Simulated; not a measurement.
**WSe2: Fermi surface or band edges**

Is WSe2 a metal, and what do its states look like over the zone? Levels and slopes are computed on a dense mesh; the geometry is as given.

Program: an electronic-structure code. Level of theory: DFT PBE, scalar-relativistic, plane waves, PAW; levels and slopes on a dense k mesh at the converged density. These are calculated values, not measurements.

**Experimental background.**

“Time-resolved XUV ARPES with tunable 24–33 eV laser pulses at 30 meV resolution”, 2019, pmc:6684652 reports, for a bulk crystal of WSe2: band gap 1.3 eV (indirect).

How close the calculation comes is told below.

### 1 The starting structure

Symmetry: P6_3/mmc, No. 194, hexagonal system. Conventional cell: a = 3.290 Å, b = 3.290 Å, c = 12.970 Å, α = 90.00°, β = 90.00°, γ = 120.00°. W (site symmetry -6m2) has 6 Se at 2.53 Å as nearest neighbours. Se (site symmetry 3m) is surrounded by 3 W at 2.53 Å.

Structure file:

```xyz
6
Lattice="3.2900 0.0000 0.0000 -1.6450 2.8492 0.0000 0.0000 0.0000 12.9700" Properties=species:S:1:pos:R:3 pbc="T T T"
W     0.0000    1.8995    3.2425
W     1.6450    0.9497    9.7275
Se    0.0000    1.8995    8.0544
Se    1.6450    0.9497    1.5694
Se    0.0000    1.8995   11.4006
Se    1.6450    0.9497    4.9156
```

The structure comes from the Crystallography Open Database and is not relaxed.

### 2 The run

input.yaml

```yaml
crystal:
  lattice:
    - [3.29, 0.0, 0.0]
    - [-1.645, 2.84922358, 0.0]
    - [0.0, 0.0, 12.97]
  atoms:
    - { symbol: W, position: [0.33333333, 0.66666667, 0.25] }
    - { symbol: W, position: [0.66666667, 0.33333333, 0.75] }
    - { symbol: Se, position: [0.33333333, 0.66666667, 0.621] }
    - { symbol: Se, position: [0.66666667, 0.33333333, 0.121] }
    - { symbol: Se, position: [0.33333333, 0.66666667, 0.879] }
    - { symbol: Se, position: [0.66666667, 0.33333333, 0.379] }
basis:
  ecutwfc: 420
kpoints:
  mp_grid: { grid: [18, 18, 4] }
hamiltonian:
  xc: pbe
scf:
  occupations: { method: gaussian, width: 0.05 }
output:
  forces: true
  eigenvalues: true
  eigenstates:
    nscf_kmesh: { grid: [42, 42, 10] }
    top_band: c6
    de_dk: true
    localisation: true
  stress: true
checkpoint:
  write: ck
  compress: false
  write_wavefunctions: false
  write_every: 100000
```

Run with:

```console
> dft run input.yaml --threads 2 --pin off --max-ram 5120MiB --backend cpu --events-out ev --progress --plain --runs-dir out
```

Log (excerpt; [...] marks lines left out):

```text
Warning: RAYON_NUM_THREADS=2 ignored (pool sized by the plan → 2); use --threads N
[...]
Pseudopotentials: kind: paw
Pseudopotential: W, paw, valence charge 14, recommended cutoff 420 eV (normal), W.paw
Pseudopotential: Se, paw, valence charge 16, recommended cutoff 420 eV (normal), Se.paw
Functional definition: PBE
[...]
Crystal: 6 atoms, lattice volume = 121.580 Å³
Basis set: ecut = 420 eV, 2419 PW (Γ), exchange–correlation on 48×48×180 points (8 copies of the dense FFT grid, shifted against one another)
Bands: 56, of which v1, the nominal top of the filled ones, is band 46 counted from 1 (45 counted from 0)
Symmetry: 24 space group operations
Space group: P63/mmc (ITA 194), of the structure as read, at distance tolerance 5.0e-5 Å
k-points: 111 of 1296
[...]
SCF iter   1: F=—  HF=-42649.196390 eV  |F-HF|=—  |Δ(HF+E_count)|=         —  Δρ=4.32e-3  dr2=5.53e-3  ethr=1.77e-3  ⟨swp⟩=6.3  Hψ=22457  notcnv=0  defer=1
[...]
SCF iter  10: F=-42649.209331 eV  HF=-42649.209331 eV  |F-HF|=7.28e-12  |Δ(HF+E_count)|=  2.91e-11  Δρ=3.41e-8  dr2=2.68e-12  ethr=1.00e-12  ⟨swp⟩=10.2  Hψ=28873  notcnv=0
[...]
NSCF: frozen V_eff on 1014 k-points
SCF converged after 10 iterations
Free energy (F): -42649.209331 eV
[...]
E sigma→0 (E₀):  -42649.209331 eV
Fermi energy:    13.442413 eV
[...]
--- Forces (eV/Å), atoms counted from 1 ---
  atom   1  W     -0.00000000     0.00000000     0.00000000
  atom   2  W      0.00000000    -0.00000000     0.00000000
  atom   3  Se     0.00000000     0.00000000    -0.16943804
  atom   4  Se     0.00000000    -0.00000000    -0.16943804
  atom   5  Se     0.00000000     0.00000000     0.16943804
  atom   6  Se     0.00000000    -0.00000000     0.16943804
[...]
--- Stress (GPa, compression-positive) ---
        3.380914       0.000000      -0.000000
        0.000000       3.380914      -0.000000
       -0.000000      -0.000000       4.364608
  P = ⅓ Tr σ = 3.7088 GPa (37.088 kbar)
--- Band table (eV; the first three rows and the last of 111) ---
[...]
--- Fermi surface from the table of eigenstates not read: on its mesh, or on one of the eight of every second point, the electrons fill whole bands (an insulator's do; a metal wants a denser output.eigenstates.nscf_kmesh) ---
```

It took 1.9 min on 2 threads of Intel Xeon 6975P-C (Granite Rapids), shared host; peak memory 2.7 GiB.

The time includes the short passes below, which read the saved density.

### 3 Levels on the dense mesh

Levels at named points, in eV from the valence-band top, on the 42×42×10 mesh:

```
band      Γ      A      K      H      M      L  lowest  highest
  45  -1.07  -0.22  -0.45  -0.34  -1.28  -1.24   -1.57    -0.22
  46   0.00  -0.22  -0.20  -0.34  -1.11  -1.24   -1.52     0.00
  47   2.64   2.64   1.33   1.33   2.13   2.14    0.96     2.64
  48   2.64   2.64   1.33   1.33   2.17   2.14    1.33     2.65
```

### 4 Curvature at the band extrema

A second pass solves small stars of points around each extremum from the saved density; its log was not kept.

input.yaml

```yaml
crystal:
  lattice:
    - [3.29, 0.0, 0.0]
    - [-1.645, 2.84922358, 0.0]
    - [0.0, 0.0, 12.97]
  atoms:
    - { symbol: W, position: [0.33333333, 0.66666667, 0.25] }
    - { symbol: W, position: [0.66666667, 0.33333333, 0.75] }
    - { symbol: Se, position: [0.33333333, 0.66666667, 0.621] }
    - { symbol: Se, position: [0.66666667, 0.33333333, 0.121] }
    - { symbol: Se, position: [0.33333333, 0.66666667, 0.879] }
    - { symbol: Se, position: [0.66666667, 0.33333333, 0.379] }
basis:
  ecutwfc: 420
kpoints:
  mp_grid: { grid: [18, 18, 4] }
hamiltonian:
  xc: pbe
scf:
  occupations: { method: gaussian, width: 0.05 }
checkpoint:
  read: start.run
  post_process_only: true
output:
  eigenstates:
    kpoints:
      - [0.0, 0.0, 0.0]
      - [0.0062834, -0.0031417, 0.0]
      - [-0.0062834, 0.0031417, 0.0]
      - [0.0, 0.0054416, 0.0]
      - [0.0, -0.0054416, 0.0]
      - [0.0, 0.0, 0.0247709]
      - [0.0, 0.0, -0.0247709]
      - [0.3333333, -0.6666667, 0.0]
      - [0.3396168, -0.6698084, 0.0]
      - [0.3270499, -0.6635249, 0.0]
      - [0.3333333, -0.6612251, 0.0]
      - [0.3333333, -0.6721083, 0.0]
      - [0.3333333, -0.6666667, 0.0247709]
      - [0.3333333, -0.6666667, -0.0247709]
      - [0.1806279, -0.3612561, 0.0]
      - [0.1869113, -0.3643978, 0.0]
      - [0.1743444, -0.3581144, 0.0]
      - [0.1806279, -0.3558145, 0.0]
      - [0.1806279, -0.3666977, 0.0]
      - [0.1806279, -0.3612561, 0.0247709]
      - [0.1806279, -0.3612561, -0.0247709]
      - [0.3333333, -0.6666667, 0.0]
      - [0.3396168, -0.6698084, 0.0]
      - [0.3270499, -0.6635249, 0.0]
      - [0.3333333, -0.6612251, 0.0]
      - [0.3333333, -0.6721083, 0.0]
      - [0.3333333, -0.6666667, 0.0247709]
      - [0.3333333, -0.6666667, -0.0247709]
    top_band: c6
    de_dk: true
```

Valence band: one maximum at Γ, principal masses 0.76, 0.76 and 1.17 mₑ; two equivalent maxima at K, 0.20 eV below the edge, principal masses 0.43, 0.43 and 1.09 mₑ.

Conduction band: six equivalent minima on the K–Γ line, principal masses 0.43, 0.46 and 0.54 mₑ; two equivalent minima at K, 0.38 eV above the edge, two bands meeting there, with masses along x of 0.27 and 0.49 mₑ.

### 5 Outcome

```
         quantity                                                                           value
              gap                                                               0.95 eV, indirect
      valence top                       one maximum at Γ, principal masses 0.76, 0.76 and 1.17 mₑ
conduction bottom  six equivalent minima on the K–Γ line, principal masses 0.43, 0.46 and 0.54 mₑ
```

The gap is indirect, 0.95 eV at this level of theory, which underestimates gaps. Against the measured gap of WSe2, 1.3 eV (indirect; “Time-resolved XUV ARPES with tunable 24–33 eV laser pulses at 30 meV resolution”, 2019, pmc:6684652), the calculated 0.95 eV is off by -0.35 eV. Spin-orbit coupling is missing too. Spin-orbit coupling is left out; with W it can split, shift or remove band edges.
